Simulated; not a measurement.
# GaPH (doublet): from a generated start to a stationary point

Aim: relax a generated start of GaPH (doublet) and see which bonds hold.

The runs use an electronic-structure code, Gaussian basis; UKS PBE0/def2-TZVP.

## (1) The system as given

3 atoms, charge 0, spin multiplicity 2.

Atoms are counted from 1 here; the program's logs count them from 0.

Bond lengths: P1–Ga2 2.348 Å, P1–H3 1.408 Å. Angles: Ga2–P1–H3 85.6°.

The start was built by rule and, where that kept it together, relaxed with GFN2-xTB. Sticks and bond lists go by distance. No spin-orbit coupling is included. 

## (2) Relaxation

Input file in.yaml:

```yaml
crystal:
  periodic: [false, false, false]
  atoms:
    - {symbol: P, position_ang: [-1.574424, -0.341541, -0.003391]}
    - {symbol: Ga, position_ang: [0.724792, 0.136482, 0.001515]}
    - {symbol: H, position_ang: [-1.754925, 1.054534, -0.000573]}
basis:
  gaussian: {orbitals: def2-TZVP}
magnetization: {spin_polarized: true, initial_magnetization: 1}
hamiltonian: {xc: pbe0}
relax: {f_tol: 0.004, max_steps: 80}
```

On the command line:

```bash
dft run in.yaml --threads 1 --pin off --events-out ev --progress --plain --max-ram 2176MiB
```

Log:

```text
Functional definition: PBE0
  name "PBE0"
  cite "Adamo & Barone, J. Chem. Phys. 110, 6158 (1999) doi:10.1063/1.478522"
  cite "Perdew, Burke & Ernzerhof, Phys. Rev. Lett. 77, 3865 (1996) doi:10.1103/PhysRevLett.77.3865"
  parent pbe
  parameter a = 0.25
  parameter kappa = 0.804
  parameter beta = 0.06672455060314922
  exchange = (1 - a)*pbe_x(kappa = kappa, mu = beta*pi^2/3) + a*exact_x
  correlation = pbe_c(beta = beta)
739 factors; their error is unknown
mean field evaluation 1: about -61668.2499 eV, gradient 2.1e1 eV
mean field evaluation 2: about -61649.5063 eV, gradient 5.3e1 eV
mean field evaluation 4: about -61671.2494 eV, gradient 3.8e0 eV
mean field evaluation 8: about -61671.3702 eV, gradient 1.1e-1 eV
mean field evaluation 16: about -61671.5685 eV, gradient 8.9e-4 eV
mean field evaluation 32: about -61671.6237 eV, gradient 3.4e-2 eV
mean field evaluation 64: about -61671.6093 eV, gradient 1.0e0 eV
mean field -61671.62402890 eV, -2266.3903805341 hartree, gradient 1.3e-8 eV, S^2 0.758198; 6 other end points of the search recorded, 0 dependent functions left out
the calculation of the forces begins
reference -61671.62405039 eV, -2266.3903813236 hartree; 24, 23 occupied and 67, 68 virtual orbitals, 739 factors
relax step   1: F+E_penalty+E_count = -61671.62402890 eV  Δ(F+E_penalty+E_count) = +0.000e0 eV  max|allowed force component| = 7.655e-1 eV/Å  Δτ_max = 0.0000 Å  (268 SCF iters, accepted)
these checks for a lower state are left out or cut short: starts, cluster_reference, orbital_swaps, neighbouring_geometries, increment
739 factors; their error is unknown
mean field -61671.66518661 eV, -2266.3918930519 hartree, gradient 5.9e-6 eV, S^2 0.756264; 0 other end points of the search recorded, 0 dependent functions left out
the calculation of the forces begins
reference -61671.66520824 eV, -2266.3918938466 hartree; 24, 23 occupied and 67, 68 virtual orbitals, 739 factors
relax step   2: F+E_penalty+E_count = -61671.66518661 eV  Δ(F+E_penalty+E_count) = -4.116e-2 eV  max|allowed force component| = 2.333e-1 eV/Å  Δτ_max = 0.0436 Å  (61 SCF iters, accepted)
these checks for a lower state are left out or cut short: starts, cluster_reference, orbital_swaps, neighbouring_geometries, increment
739 factors; their error is unknown
mean field evaluation 96: about -61671.6693 eV, gradient 3.4e-6 eV
mean field -61671.66931765 eV, -2266.3920448646 hartree, gradient 3.4e-6 eV, S^2 0.756332; 0 other end points of the search recorded, 0 dependent functions left out
the calculation of the forces begins
reference -61671.66933934 eV, -2266.3920456618 hartree; 24, 23 occupied and 67, 68 virtual orbitals, 739 factors
relax step   3: F+E_penalty+E_count = -61671.66931765 eV  Δ(F+E_penalty+E_count) = -4.131e-3 eV  max|allowed force component| = 1.101e-2 eV/Å  Δτ_max = 0.0214 Å  (50 SCF iters, accepted)
these checks for a lower state are left out or cut short: starts, cluster_reference, orbital_swaps, neighbouring_geometries, increment
739 factors; their error is unknown
mean field -61671.66932702 eV, -2266.3920452091 hartree, gradient 7.3e-6 eV, S^2 0.756329; 0 other end points of the search recorded, 0 dependent functions left out
the calculation of the forces begins
reference -61671.66934871 eV, -2266.3920460062 hartree; 24, 23 occupied and 67, 68 virtual orbitals, 739 factors
relax step   4: F+E_penalty+E_count = -61671.66932702 eV  Δ(F+E_penalty+E_count) = -9.373e-6 eV  max|allowed force component| = 8.015e-4 eV/Å  Δτ_max = 0.0010 Å  (43 SCF iters, accepted)
these checks for a lower state are left out or cut short: starts, cluster_reference, orbital_swaps, neighbouring_geometries, increment
739 factors; their error is unknown
mean field -61671.66932711 eV, -2266.3920452125 hartree, gradient 4.2e-6 eV, S^2 0.756329; 0 other end points of the search recorded, 0 dependent functions left out
the calculation of the forces begins
reference -61671.66934880 eV, -2266.3920460096 hartree; 24, 23 occupied and 67, 68 virtual orbitals, 739 factors
relax step   5: F+E_penalty+E_count = -61671.66932711 eV  Δ(F+E_penalty+E_count) = -9.409e-8 eV  max|allowed force component| = 1.774e-4 eV/Å  Δτ_max = 0.0002 Å  (43 SCF iters, accepted)
739 factors; their error is unknown
mean field evaluation 128: about -61671.4445 eV, gradient 1.8e-2 eV
mean field -61671.66932711 eV, -2266.3920452125 hartree, gradient 4.2e-6 eV, S^2 0.756329; 5 other end points of the search recorded, 0 dependent functions left out
the calculation of the forces begins
reference -61671.66934880 eV, -2266.3920460096 hartree; 24, 23 occupied and 67, 68 virtual orbitals, 739 factors
Total energy: -61671.66934880 eV, -2266.3920460096 hartree
Atom 0 at    -1.610216    -0.353653    -0.003478 Å, force    -0.000094    -0.000177    -0.000001 eV/Å
Atom 1 at     0.788577     0.134105     0.001616 Å, force     0.000026     0.000054     0.000000 eV/Å
Atom 2 at    -1.782917     1.069024    -0.000587 Å, force     0.000067     0.000123     0.000000 eV/Å
Dipole moment:     0.280207     0.108461     0.000710 e Å
```

It took 59 s on 1 thread of Intel Xeon Platinum 8259CL at 2.50GHz, shared host; peak memory 0.31 GiB.

The steps of the relaxation:

```
step  energy from step 1 (eV)  largest force component (eV/Å)
   1                   0.0000                          0.7655
   2                  -0.0412                          0.2333
   3                  -0.0453                          0.0110
   4                  -0.0453                          0.0008
   5                  -0.0453                          0.0002
```

The force was under the threshold of 0.004 eV/Å already at step 4, but the program went on to step 5.

Close pairs (by a distance rule), those that changed most:

```
  bond  before (Å)  after (Å)  change (Å)
P1–Ga2       2.348      2.448      +0.099
 P1–H3       1.408      1.433      +0.025
```

Mulliken charges at the end point, from the report:

```
atom  value (e)
  P1      -0.33
 Ga2       0.26
  H3       0.07
```

At the end: Bond lengths: P1–Ga2 2.448 Å, P1–H3 1.433 Å. Angles: Ga2–P1–H3 85.4°.

## (3) Results

```
                  quantity           value
                     steps               5
             energy gained        0.045 eV
shift from the start (rms)         0.047 Å
              total energy  -61671.6693 eV
             dipole moment          1.44 D
                      ⟨S²⟩           0.756
```

What this shows: The bonds of the start are those of the end. P1–Ga2 went from 2.348 to 2.448 Å. No vibrations were run, so this is a stationary point, not a proven minimum, and this spin need not be the ground state's.
